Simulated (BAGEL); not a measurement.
# CuF (fluorocopper) at B3LYP/def2-TZVPP (density fitting with qzvpp-jkfit)

Aim: the energy change on altering one bond length of CuF (fluorocopper) at B3LYP/def2-TZVPP (density fitting with qzvpp-jkfit), from 2 runs. 

The calculation is run with BAGEL 1.2.2.

6 further runs of the same task are left out: 2 that didn't finish, 4 set aside as unsound or not needed.

**Measured values to compare with.**

NIST CCCBDB quotes, for the gas: dipole moment 5.77 D.

How close the calculation comes is told below.

## Step 1: Starting point

The species is CuF (2 atoms), meant as a singlet with charge 0. SMILES: `[F][Cu]`. The shape is that of a PBE0-D4/def2-TZVP optimisation.

Bond lengths: F1–Cu2 1.765 Å.

## Step 2: A single-point energy at B3LYP/def2-TZVPP (density fitting with qzvpp-jkfit)

The input, input.json:

```json
{ "bagel" : [

{
  "title" : "molecule",
  "basis" : "tzvpp",
  "df_basis" : "qzvpp-jkfit",
  "angstrom" : "true",
  "geometry" : [
    { "atom" : "F", "xyz" : [    0.751010,   -0.268940,    0.377080 ] },
    { "atom" : "Cu", "xyz" : [   -0.751010,    0.268940,   -0.377080 ] }
  ]
},
{
  "title" : "ks",
  "xc_func" : "b3lyp"
},
{
  "title" : "print",
  "file" : "orbitals.molden",
  "orbitals" : "true"
}

]}
```

Started as:

```bash
$ BAGEL_NUM_THREADS=1 BAGEL input.json > input.out
```

Standard output:

```text
* using 1 threads per process

  ===============================================================
  ===============================================================

  *** Geometry ***

  { "atom" : "F", "xyz" : [      1.419203,     -0.508223,      0.712578 ] },
  { "atom" : "Cu", "xyz" : [     -1.419203,      0.508223,     -0.712578 ] },

  Number of auxiliary basis functions:      341

  Since a DF basis is specified, we compute 2- and 3-index integrals:
    o Being stored without compression. Storage requirement is 0.025 GB

  Number of basis functions:       95
  Number of electrons      :       38

    * METHOD: MOLECULE                             0.13

  *** Kohn-Sham DFT ***

    * Removing 1676 points whose weight is below 1.00e-10
    * Grid points: 28136

  === Nuclear Repulsion ===
    78.2659449351

       - DIIS with orbital gradients will be used.

  === KS iteration (b3lyp / tzvpp) ===
      0      -1538.99480156          0.40548432           0.14
      1      -1494.02045601          0.34515684           0.12
      2      -1656.32025103          0.24411226           0.12
      3      -1734.18916888          0.15713932           0.11
      4      -1739.53056177          0.04890843           0.12
      5      -1735.32084945          0.11826056           0.12
      6      -1740.42322065          0.00833824           0.13
      7      -1740.43750349          0.00905618           0.12
      8      -1740.45122583          0.00490693           0.12
      9      -1740.45876853          0.00045099           0.11
     10      -1740.45880271          0.00015711           0.12
     11      -1740.45881058          0.00001049           0.12
     12      -1740.45881064          0.00000311           0.12
     13      -1740.45881065          0.00000088           0.12
     14      -1740.45881065          0.00000048           0.12
     15      -1740.45881065          0.00000015           0.12
     16      -1740.45881065          0.00000004           0.13
     17      -1740.45881065          0.00000002           0.11
     18      -1740.45881065          0.00000000           0.11
    * SCF iteration converged.

    * Permanent dipole moment:
           (    1.708606,    -0.611861,     0.857885) a.u.

    * METHOD: KS                                   2.38

    * METHOD: PRINT                                0.02

  ===============================================================
```

Wall time 2.8 s (1 thread of Arm Neoverse V2, shared host); peak memory 0.16 GiB.

## Step 3: The distorted shape

The input, dft.json:

```json
{ "bagel": [

{
  "title": "molecule",
  "basis": "tzvpp",
  "df_basis": "qzvpp-jkfit",
  "angstrom": true,
  "geometry": [
    { "atom": "F", "xyz": [    1.501988,   -0.537869,    0.754144 ] },
    { "atom": "Cu", "xyz": [   -0.751010,    0.268940,   -0.377080 ] }
  ]
},
{ "title": "ks", "xc_func": "b3lyp", "charge": 0 },
{ "title": "print", "file": "orbitals.molden", "orbitals": true }

]}
```

Started as:

```bash
$ BAGEL_NUM_THREADS=1 BAGEL dft.json > dft.out
```

Standard output:

```text
* using 1 threads per process

  ===============================================================
  ===============================================================

  *** Geometry ***

  { "atom" : "F", "xyz" : [      2.838346,     -1.016425,      1.425126 ] },
  { "atom" : "Cu", "xyz" : [     -1.419203,      0.508223,     -0.712578 ] },

  Number of auxiliary basis functions:      341

  Since a DF basis is specified, we compute 2- and 3-index integrals:
    o Being stored without compression. Storage requirement is 0.025 GB

  Number of basis functions:       95
  Number of electrons      :       38

    * METHOD: MOLECULE                             0.13

  *** Kohn-Sham DFT ***

    * Removing 1172 points whose weight is below 1.00e-10
    * Grid points: 28640

  === Nuclear Repulsion ===
    52.1780343879

       - DIIS with orbital gradients will be used.

  === KS iteration (b3lyp / tzvpp) ===
      0      -1533.64278360          0.40119403           0.14
      1      -1457.81208410          0.28917959           0.11
      2      -1656.47551092          0.19401768           0.10
      3      -1710.85444622          0.15941546           0.10
      4      -1720.42642336          0.14608569           0.10
      5      -1735.67343253          0.10844782           0.10
      6      -1707.95306096          0.13536703           0.09
      7      -1736.69510883          0.08612095           0.10
      8      -1737.45826191          0.07529264           0.09
      9      -1734.66996173          0.14220598           0.11
     10      -1740.21908486          0.01827584           0.10
     11      -1740.13346149          0.02459014           0.10
     12      -1740.34419618          0.00893111           0.10
     13      -1740.37396604          0.00443201           0.11
     14      -1740.38379483          0.00027174           0.11
     15      -1740.38381864          0.00004271           0.10
     16      -1740.38381925          0.00001555           0.10
     17      -1740.38381937          0.00000402           0.10
     18      -1740.38381938          0.00000169           0.11
     19      -1740.38381938          0.00000100           0.10
     20      -1740.38381938          0.00000011           0.10
     21      -1740.38381938          0.00000007           0.10
     22      -1740.38381938          0.00000000           0.11
    * SCF iteration converged.

    * Permanent dipole moment:
           (    2.633610,    -0.943106,     1.322330) a.u.

    * METHOD: KS                                   2.53

    * METHOD: PRINT                                0.02

  ===============================================================
```

It took 2.9 s on 1 thread of Arm Neoverse V2, shared host; peak memory 0.17 GiB.

## Step 4: What came out

At B3LYP/def2-TZVPP (density fitting with qzvpp-jkfit):

| quantity | value |
| --- | --- |
| first shape: total energy | -1740.45881 Eh |
| first shape: dipole moment | 5.10 D |
| first shape: HOMO energy | -7.32 eV |
| first shape: LUMO energy | -3.44 eV |
| first shape: HOMO–LUMO gap | 3.88 eV |
| distorted shape: total energy | -1740.38382 Eh |
| distorted shape: dipole moment | 7.86 D |
| distorted shape: HOMO energy | -7.08 eV |
| distorted shape: LUMO energy | -4.65 eV |
| distorted shape: HOMO–LUMO gap | 2.43 eV |
| energy change with the F1–Cu2 bond stretched from 1.765 to 2.647 Å | 2.041 eV |

**Reading.** With the F1–Cu2 bond stretched from 1.765 to 2.647 Å the energy rises by 2.04 eV (197 kJ/mol). The first shape isn't relaxed at this level, so the change isn't measured from a minimum. A restricted reference can't describe the breaking bond well at this length. The measured dipole moment is 5.77 D (NIST CCCBDB); the computed value is 0.67 D (12 %) too low.
